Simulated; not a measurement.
**CH5NOSiSn: reading failed and doubtful runs**

Aim: try 3 inputs for CH5NOSiSn as typed, read how each ends, and find what has to change.

Method: the settings change from run to run; program: unnamed code, Gaussian basis.

## (1) The molecule

An earlier PBE0-D4 in a triple-zeta def2 set relaxation fixed the geometry. Sn takes a core potential in def2 sets; no spin-orbit term is included.

SMILES `N=[C]1O[SiH2][SnH2]1`, 10 atoms, charge 0, spin multiplicity 1.

Atoms are counted from 1 here; the program's logs count them from 0.

Bond lengths: N1–C2 1.251 Å, N1–H6 1.014 Å, C2–O3 1.373 Å, C2–Sn5 2.228 Å, O3–Si4 1.686 Å, Si4–Sn5 2.540 Å, Si4–H7 1.483 Å, Si4–H8 1.483 Å, Sn5–H9 1.704 Å, Sn5–H10 1.704 Å. Angles: C2–N1–H6 111.5°, N1–C2–O3 119.4°, N1–C2–Sn5 139.8°, O3–C2–Sn5 100.9°, C2–O3–Si4 113.3°, O3–Si4–Sn5 81.3°, O3–Si4–H7 110.2°, O3–Si4–H8 110.2°, Sn5–Si4–H7 120.5°, Sn5–Si4–H8 120.5°, H7–Si4–H8 109.7°, C2–Sn5–Si4 64.6°, C2–Sn5–H9 115.1°, C2–Sn5–H10 115.1°, Si4–Sn5–H9 122.6°, Si4–Sn5–H10 122.6°, H9–Sn5–H10 109.1°.

## (2) Input 1

File in.yaml:

```yaml
crystal:
  periodic: [false, false, false]
  atoms:
    - {symbol: N, position_ang: [-2.198017, 0.727196, -0.563695]}
    - {symbol: C, position_ang: [-1.062949, 0.266045, -0.310142]}
    - {symbol: O, position_ang: [-0.743319, -1.003233, -0.725342]}
    - {symbol: Si, position_ang: [0.820381, -1.468341, -0.300809]}
    - {symbol: Sn, position_ang: [0.830293, 0.866989, 0.698471]}
    - {symbol: H, position_ang: [-2.305139, 1.669175, -0.203958]}
    - {symbol: H, position_ang: [1.613027, -1.769709, -1.517673]}
    - {symbol: H, position_ang: [0.778559, -2.662149, 0.578411]}
    - {symbol: H, position_ang: [0.698566, 1.150562, 2.373286]}
    - {symbol: H, position_ang: [1.651696, 2.172364, -0.025449]}
basis:
  gaussian: {orbitals: def2-TZVPPP}
total_charge: 1
magnetization: {spin_polarized: true, initial_magnetization: 1}
hamiltonian: {xc: {name: HF}}
correlation: {method: ccsd_t, diis_vectors: 4}
scf: {lower_state_search: full}
```

Command:

```bash
$ dft run in.yaml --threads 4 --pin off --events-out ev --progress --plain --max-ram 10444MiB
```

Standard output:

```text
Error: <dir> can't be read: No such file or directory (os error 2)
```

Run time: 0.05 s. Hardware: 4 threads of Intel Xeon 6975P-C, shared host.

What is wrong: The program refused the input before any cycle. It says: «<dir> can't be read: No such file or directory (os error 2)» No basis of that name is known. The cure: name a listed orbital basis. The input also asks for charge 1 and multiplicity 2, not those of the species named; set them back first.

## (3) Input 2

File in.yaml:

```yaml
crystal:
  periodic: [false, false, false]
  atoms:
    - {symbol: N, position_ang: [-5.135700, 1.797999, -1.331257]}
    - {symbol: C, position_ang: [-2.293843, 0.749291, -0.594995]}
    - {symbol: O, position_ang: [-1.547733, -1.917726, -1.282022]}
    - {symbol: Si, position_ang: [1.651065, -3.280599, -0.624102]}
    - {symbol: Sn, position_ang: [1.844236, 2.088150, 1.251848]}
    - {symbol: H, position_ang: [-5.013500, 3.940967, -0.395883]}
    - {symbol: H, position_ang: [3.402260, -3.956372, -3.231661]}
    - {symbol: H, position_ang: [1.730435, -5.629347, 1.451420]}
    - {symbol: H, position_ang: [1.883947, 2.618033, 5.115633]}
    - {symbol: H, position_ang: [3.328052, 4.789372, -0.113855]}
basis:
  gaussian: {orbitals: x2c-TZVPPall}
hamiltonian: {xc: {name: HF}}
output: {forces: true}
```

Launched as before.

Standard output, cut to the lines that bear on the results:

```text
Functional definition: HF
  name "HF"
  cite "Fock, Z. Phys. 61, 126 (1930) doi:10.1007/BF01340294"
  parent pbe
[...]
2037 factors; their error is unknown
[...]
mean field -180468.27361971 eV, -6632.0867297349 hartree, gradient 5.5e-6 eV, S^2 0.000000; 2 other end points of the search recorded, 0 dependent functions left out
[...]
reference -180468.27361971 eV, -6632.0867297349 hartree; 45, 45 occupied and 220, 220 virtual orbitals, 2037 factors
Total energy: -180468.27361971 eV, -6632.0867297349 hartree
Relativity: scalar
Atom 0 at    -5.135700     1.797999    -1.331257 Å, force     0.397950     3.104263     1.444225 eV/Å
Atom 1 at    -2.293843     0.749291    -0.594995 Å, force    -0.146337    -0.404800    -0.205613 eV/Å
Atom 2 at    -1.547733    -1.917726    -1.282022 Å, force    -0.114516     0.387603     0.098107 eV/Å
Atom 3 at     1.651065    -3.280599    -0.624102 Å, force     1.185524    -1.934749    -0.180613 eV/Å
Atom 4 at     1.844236     2.088150     1.251848 Å, force     0.927611     1.808503     0.661410 eV/Å
Atom 5 at    -5.013500     3.940967    -0.395883 Å, force    -0.200162    -3.121933    -1.371341 eV/Å
Atom 6 at     3.402260    -3.956372    -3.231661 Å, force    -1.125856     0.362313     1.685784 eV/Å
Atom 7 at     1.730435    -5.629347     1.451420 Å, force    -0.034826     1.572050    -1.491180 eV/Å
Atom 8 at     1.883947     2.618033     5.115633 Å, force    -0.013514    -0.189830    -1.454935 eV/Å
Atom 9 at     3.328052     4.789372    -0.113855 Å, force    -0.875876    -1.583419     0.814155 eV/Å
Dipole moment:    -1.003328     0.036049    -0.625867 e Å
```

Wall time 43 s (4 threads of Intel Xeon 6975P-C, shared host); peak memory 1.1 GiB.

What is wrong: The run converged, but a converged run isn't a right one. The geometry is stretched to more than twice its size. The shortest distance is 2.34 Å (N1–H6), against 1.01 Å in the relaxed molecule. Its coordinates are also moved off the relaxed structure. Its energy is no property of the relaxed molecule. Cure: use the relaxed coordinates.

## (4) Input 3

File in.yaml:

```yaml
crystal:
  periodic: [false, false, false]
  atoms:
    - {symbol: N, position_ang: [-2.262175, 0.654531, -0.374730]}
    - {symbol: C, position_ang: [-1.156003, 0.605052, -0.269686]}
    - {symbol: O, position_ang: [-0.980330, -0.742875, -0.471391]}
    - {symbol: Si, position_ang: [0.653281, -1.344480, -0.191694]}
    - {symbol: Sn, position_ang: [1.028573, 0.940964, 0.577413]}
    - {symbol: H, position_ang: [-2.252139, 1.668192, -0.420795]}
    - {symbol: H, position_ang: [1.785381, -2.020494, -1.479756]}
    - {symbol: H, position_ang: [1.055739, -2.534628, 0.760403]}
    - {symbol: H, position_ang: [0.906727, 1.139237, 2.509009]}
    - {symbol: H, position_ang: [1.880485, 2.187382, -0.137041]}
basis:
  gaussian: {orbitals: def2-TZVPPP, nuclear_model: gaussian}
total_charge: 1
magnetization: {spin_polarized: true, initial_magnetization: 1}
hamiltonian: {xc: {name: B3LYP}}
accuracy: high
output: {forces: true}
```

The command is unchanged.

Standard output:

```text
Error: <dir> can't be read: No such file or directory (os error 2)
```

Wall time 0.05 s (4 threads of Intel Xeon 6975P-C, shared host).

What is wrong: The program refused the input before any cycle. Its message: «<dir> can't be read: No such file or directory (os error 2)» No basis of that name is known. Remedy: choose a basis that the program's library holds for every element. The input also asks for charge 1 and multiplicity 2, not those of the species named; set them back first. Its coordinates are also moved off the relaxed structure.

## (5) How the tries ended

| input | level | ended | cause | time |
| --- | --- | --- | --- | --- |
| 1 | CCSD(T)/def2-TZVPPP | refused | no basis of that name is known | 0.05 s |
| 2 | HF/x2c-TZVPPall | converged | the geometry is stretched to more than twice its size | 43 s |
| 3 | B3LYP/def2-TZVPPP | refused | no basis of that name is known | 0.05 s |

In words: 2 refused, 1 converged. A refusal costs next to no computing time. The dangerous case is the input that converges on a wrong geometry, charge, spin, basis or grid: often only a look at the input shows it.
